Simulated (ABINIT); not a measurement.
# CoIr (P-6m2) in ABINIT: single point with PBE

Aim: the single point of CoIr with PBE.

All numbers are computed with ABINIT 10.8.3 (patched build); they aren't measurements. Logs are shortened: lines on timing, memory, paths and dates and some standing lists are left out, and cuts for length are marked. The log counts tension as positive stress, the text compression.

## Step 1: The structure

It takes space group P-6m2 (No. 187, hexagonal). Conventional cell: a = 2.675 Å, b = 2.675 Å, c = 4.103 Å, α = 90.00°, β = 90.00°, γ = 120.00°. Around Ir (site symmetry -6m2) lie 6 Co at 2.57 Å and 6 Ir at 2.67 Å. Co (site symmetry -6m2) has 6 Ir at 2.57 Å and 6 Co at 2.67 Å as nearest neighbours.

The cell comes from a database or a generator and needn't be the stable form of this composition.

## Step 2: Single point, PBE, collinear spin, ferromagnetic start

Input file run.abi:

```
# Pseudopotentials
pp_dirpath "./"
pseudos "Ir.GGA_PBE-JTH.xml, Co.GGA_PBE-JTH.xml"

# Structure
acell 3*1.0
rprim
     5.0543367775     0.0000000000     0.0000000000
    -2.5271683889     4.3771840487     0.0000000000
     0.0000000000     0.0000000000     7.7526411105
ntypat 2
znucl 77 27
natom 2
typat 1 2
xcart
     1.3373199196     0.7721020154     2.0512605000
     0.0000000000     0.0000000000     0.0000000000 Angstrom

# Plane-wave basis
ecut 22.0
pawecutdg 44.0
pawxcdev 0

# k points
kptopt 1
ngkpt 8 8 5
nshiftk 1
shiftk 0.0 0.0 0.0

# Exchange and correlation
ixc 11

# Bands and occupations
nband 21
occopt 3
tsmear 0.00183747

# Spin
nsppol 2
spinat
     0.0000000000     0.0000000000     0.6000000000
     0.0000000000     0.0000000000     2.0000000000

# SCF cycle
nstep 100
tolvrs 1.0e-9

# Output
iomode 3
prtwf 0
prtden 0
prteig 0
prtebands 0
enunit 2
```

Potentials or basis: JTH PAW PBE v2.0.

On the command line:

```
> mpirun --bind-to none -np 4 abinit run.abi > log 2>&1
```

run.abo:

```text
.Version 10.8.3 of ABINIT
 Symmetries : space group P-6 m 2 (#187); Bravais hP (primitive hexag.)
================================================================================
 Values of the parameters that define the memory need of the present run
     intxc =       0    ionmov =       0      iscf =      17    lmnmax =      18
     lnmax =       6     mgfft =      36  mpssoang =       3    mqgrid =    3001
     natom =       2  nloc_mem =       2    nspden =       2   nspinor =       1
    nsppol =       2      nsym =      12    n1xccc =       1    ntypat =       2
    occopt =       3   xclevel =       2
       mpw =         856          nfft =       20736          nkpt =          30
Pmy_natom=         1
 PAW method is used; the additional fine FFT grid is defined by:
   mgfftf=        48    nfftf =     49152
================================================================================
================================================================================

--------------------------------------------------------------------------------
------------- Echo of variables that govern the present computation ------------
--------------------------------------------------------------------------------
 -outvars: echo values of preprocessed input variables --------
            acell      1.0000000000E+00  1.0000000000E+00  1.0000000000E+00 Bohr
              amu      1.92220000E+02  5.89332000E+01
             ecut      2.20000000E+01 Hartree
           enunit           2
              ixc          11
         kptrlatt        8    0    0      0    8    0      0    0    5
          kptrlen      3.87632056E+01
            natom           2
            nband          21
            ngfft          24      24      36
          ngfftdg          32      32      48
             nkpt          30
           nspden           2
           nsppol           2
            nstep         100
             nsym          12
           ntypat           2
           occopt           3
        pawecutdg      4.40000000E+01 Hartree
         pawxcdev           0
           prtden           0
        prtebands           0
           prteig           0
            prtwf           0
            rprim      5.0543367775E+00  0.0000000000E+00  0.0000000000E+00
                      -2.5271683889E+00  4.3771840487E+00  0.0000000000E+00
                       0.0000000000E+00  0.0000000000E+00  7.7526411105E+00
          spgroup         187
           spinat      0.0000000000E+00  0.0000000000E+00  6.0000000000E-01
                       0.0000000000E+00  0.0000000000E+00  2.0000000000E+00
           tolvrs      1.00000000E-09
           tsmear      1.83747000E-03 Hartree
            typat      1  2
           useylm           1
           xangst      1.3373199196E+00  7.7210201540E-01  2.0512605000E+00
                       1.0927591185E-09  4.2374724845E-10  1.3984358927E-09
            xcart      2.5271683908E+00  1.4590613504E+00  3.8763205579E+00
                       2.0650154556E-09  8.0076624618E-10  2.6426608418E-09
             xred      6.6666666717E-01  3.3333333352E-01  5.0000000034E-01
                       5.0003357011E-10  1.8294095868E-10  3.4087233036E-10
            znucl       77.00000   27.00000

================================================================================

 chkinp: Checking input parameters for consistency.

================================================================================
== DATASET  1 ==================================================================

--- !DatasetInfo
iteration_state: {dtset: 1, }
dimensions: {natom: 2, nkpt: 30, mband: 21, nsppol: 2, nspinor: 1, nspden: 2, mpw: 856, }
cutoff_energies: {ecut:  22.0, pawecutdg:  44.0, }
electrons: {nelect:   3.20000000E+01, charge:   0.00000000E+00, occopt:   3.00000000E+00, tsmear:   1.83747000E-03, }
meta: {optdriver: 0, ionmov: 0, optcell: 0, iscf: 17, paral_kgb: 0, }
...

 Exchange-correlation functional for the present dataset will be:
  GGA: Perdew-Burke-Ernzerhof functional - ixc=11
  J.P.Perdew, K.Burke, M.Ernzerhof, PRL 77, 3865 (1996)

 Real(R)+Recip(G) space primitive vectors, cartesian coordinates (Bohr,Bohr^-1):
 R(1)=  5.0543368  0.0000000  0.0000000  G(1)=  0.1978499  0.1142287  0.0000000
 R(2)= -2.5271684  4.3771840  0.0000000  G(2)=  0.0000000  0.2284574  0.0000000
 R(3)=  0.0000000  0.0000000  7.7526411  G(3)=  0.0000000  0.0000000  0.1289883
 Unit cell volume ucvol=  1.7151759E+02 bohr^3
[... 107 lines left out ...]
  Sum:                15.545808    13.648469     29.194277     1.897339
 Total magnetization (from the atomic spheres):                1.897339
 Total magnetization (exact up - dn):                          1.837405

================================================================================

 ----iterations are completed or convergence reached----

 Mean square residual over all n,k,spin=   78.782E-08; max=  58.260E-05
 reduced coordinates (array xred) for    2 atoms
       0.666666667167      0.333333333516      0.500000000341
       0.000000000500      0.000000000183      0.000000000341
 rms dE/dt=  1.5546E-28; max dE/dt=  2.6926E-28; dE/dt below (all hartree)
    1       0.000000000000      0.000000000000      0.000000000000
    2      -0.000000000000      0.000000000000      0.000000000000

 cartesian coordinates (angstrom) at end:
    1      1.33731991960000     0.77210201540000     2.05126050000000
    2      0.00000000109276     0.00000000042375     0.00000000139844

 cartesian forces (hartree/bohr) at end:
    1     -0.00000000000000     0.00000000000000    -0.00000000000000
    2      0.00000000000000    -0.00000000000000    -0.00000000000000
 frms,max,avg= 1.7757986E-29 2.6636979E-29   0.000E+00  0.000E+00  0.000E+00 h/b

 cartesian forces (eV/Angstrom) at end:
    1     -0.00000000000000     0.00000000000000    -0.00000000000000
    2      0.00000000000000    -0.00000000000000    -0.00000000000000
 frms,max,avg= 9.1315235E-28 1.3697285E-27   0.000E+00  0.000E+00  0.000E+00 e/A
 length scales=  1.000000000000  1.000000000000  1.000000000000 bohr
              =  0.529177210544  0.529177210544  0.529177210544 angstroms
 Fermi (or HOMO) energy (hartree) =   0.53101   Average Vxc (hartree)=  -0.47582
 Magnetization (Bohr magneton)=  1.83740331E+00
 Total spin up =  1.69187017E+01   Total spin down =  1.50812983E+01
 Eigenvalues (hartree) for nkpt=  30  k points, SPIN UP:
 kpt#   1, nband= 21, wtk=  0.00313, kpt=  0.0000  0.0000  0.0000 (reduced coord)
  -3.00117   -1.65396   -1.64748   -1.64748   -1.29105   -1.28314   -1.28314    0.15404
   0.28314    0.40256    0.40256    0.43219    0.44245    0.44245    0.44585    0.44585
   0.53119    0.53119    0.53614    0.72784    0.81673
      occupation numbers for kpt#   1
   1.00000    1.00000    1.00000    1.00000    1.00000    1.00000    1.00000    1.00000
   1.00000    1.00000    1.00000    1.00000    1.00000    1.00000    1.00000    1.00000
   0.47461    0.47461    0.05759    0.00000    0.00000
 prteigrs : prtvol=0 or 1, do not print more k-points.

 Eigenvalues (hartree) for nkpt=  30  k points, SPIN DOWN:
 kpt#   1, nband= 21, wtk=  0.00313, kpt=  0.0000  0.0000  0.0000 (reduced coord)
  -2.92957   -1.58589   -1.57692   -1.57692   -1.28198   -1.27627   -1.27627    0.15575
   0.29177    0.41013    0.41013    0.48219    0.48313    0.48313    0.50057    0.50057
   0.53657    0.56038    0.56038    0.72190    0.83498
      occupation numbers for kpt#   1
   1.00000    1.00000    1.00000    1.00000    1.00000    1.00000    1.00000    1.00000
   1.00000    1.00000    1.00000    1.00000    1.00000    1.00000    1.00000    1.00000
   0.04624    0.00000    0.00000    0.00000    0.00000
 prteigrs : prtvol=0 or 1, do not print more k-points.

 Fermi (or HOMO) energy (eV) =  14.44945   Average Vxc (eV)= -12.94771
 Eigenvalues (   eV  ) for nkpt=  30  k points, SPIN UP:
 kpt#   1, nband= 21, wtk=  0.00313, kpt=  0.0000  0.0000  0.0000 (reduced coord)
 -81.66602  -45.00648  -44.83020  -44.83020  -35.13139  -34.91602  -34.91602    4.19171
   7.70450   10.95434   10.95434   11.76052   12.03981   12.03981   12.13232   12.13232
  14.45453   14.45453   14.58920   19.80561   22.22428
 prteigrs : prtvol=0 or 1, do not print more k-points.

 Eigenvalues (   eV  ) for nkpt=  30  k points, SPIN DOWN:
 kpt#   1, nband= 21, wtk=  0.00313, kpt=  0.0000  0.0000  0.0000 (reduced coord)
 -79.71771  -43.15427  -42.91010  -42.91010  -34.88448  -34.72917  -34.72917    4.23821
   7.93945   11.16016   11.16016   13.12104   13.14669   13.14669   13.62132   13.62132
  14.60077   15.24880   15.24880   19.64395   22.72105
 prteigrs : prtvol=0 or 1, do not print more k-points.

--- !EnergyTerms
iteration_state     : {dtset: 1, }
comment             : Components of total free energy in Hartree
kinetic             :  2.13590769108275E+01
hartree             :  4.57040228710966E+01
xc                  : -6.76735570924129E+00
Ewald energy        : -1.67851005006854E+02
psp_core            :  9.36166949341490E+00
local_psp           : -1.58283482790466E+02
PAW spherical_terms :  3.30236486860400E+01
internal            : -2.23453425545182E+02
'-kT*entropy'       : -7.15427107185133E-04
total_energy        : -2.23454140972289E+02
total_energy_eV     : -6.08049693826086E+03
...

--- !EnergyTermsDC
iteration_state     : {dtset: 1, }
comment             : '"Double-counting" decomposition of free energy'
band_energy         : -1.59747486059244E+01
Ewald energy        : -1.67851005006854E+02
psp_core            :  9.36166949341490E+00
xc_dc               : -4.39376505909292E+01
PAW spherical_terms : -5.05167694126590E+00
internal            : -2.23453411651559E+02
'-kT*entropy'       : -7.15427107185133E-04
total_energy_dc     : -2.23454127078666E+02
total_energy_dc_eV  : -6.08049656019610E+03
...

--- !EnergyTermsWithPAWCore
iteration_state     : {dtset: 1, }
comment             : 'Components of total free energy, including PAW core contributions'
Total energy        : -1.92213371801171E+04
Total energy DC     : -1.92213371662235E+04
Total energy (eV)   : -5.23039230172403E+05
Total energy DC (eV): -5.23039229794338E+05
...

 Cartesian components of stress tensor (hartree/bohr^3)
  sigma(1 1)= -7.44811039E-05  sigma(3 2)=  0.00000000E+00
  sigma(2 2)= -7.44811065E-05  sigma(3 1)=  0.00000000E+00
  sigma(3 3)= -3.36351826E-04  sigma(2 1)=  1.86787662E-12

-Cartesian components of stress tensor (GPa)         [Pressure=  4.7595E+00 GPa]
- sigma(1 1)= -2.19130973E+00  sigma(3 2)=  0.00000000E+00
- sigma(2 2)= -2.19130981E+00  sigma(3 1)=  0.00000000E+00
- sigma(3 3)= -9.89581236E+00  sigma(2 1)=  5.49548273E-08

== END DATASET(S) ==============================================================
================================================================================

 -outvars: echo values of variables after computation  --------
            acell      1.0000000000E+00  1.0000000000E+00  1.0000000000E+00 Bohr
           etotal     -2.2345412708E+02
            fcart     -2.6636978714E-29  1.5378866830E-29 -0.0000000000E+00
                       2.6636978714E-29 -1.5378866830E-29 -0.0000000000E+00
            rprim      5.0543367775E+00  0.0000000000E+00  0.0000000000E+00
                      -2.5271683889E+00  4.3771840487E+00  0.0000000000E+00
                       0.0000000000E+00  0.0000000000E+00  7.7526411105E+00
           strten     -7.4481103940E-05 -7.4481106506E-05 -3.3635182573E-04
                       0.0000000000E+00  0.0000000000E+00  1.8678766150E-12
           xangst      1.3373199196E+00  7.7210201540E-01  2.0512605000E+00
                       1.0927591185E-09  4.2374724845E-10  1.3984358927E-09
             xred      6.6666666717E-01  3.3333333352E-01  5.0000000034E-01
                       5.0003357011E-10  1.8294095868E-10  3.4087233036E-10
 Calculation completed.
```

It took 25 s on 4 MPI ranks of Arm Neoverse V2, shared host; peak memory 0.48 GiB.

Results:

```yaml
Free_energy: -6080.4966 eV
Band_gap_on_the_k_mesh: none (metal or under the smearing width)
Net_moment: 1.84 μB per cell
Site_moments: Ir +0.28; Co +1.62 μB
Valence_electrons_inside_the_program's_atomic_spheres: Ir 13.69; Co 15.51
```

Caveat: the cutoff is too short for stress, so the log's stress isn't used; small starting moments can end in a higher magnetic state in this program. Spin-orbit coupling is left out, which matters for the levels of Ir.
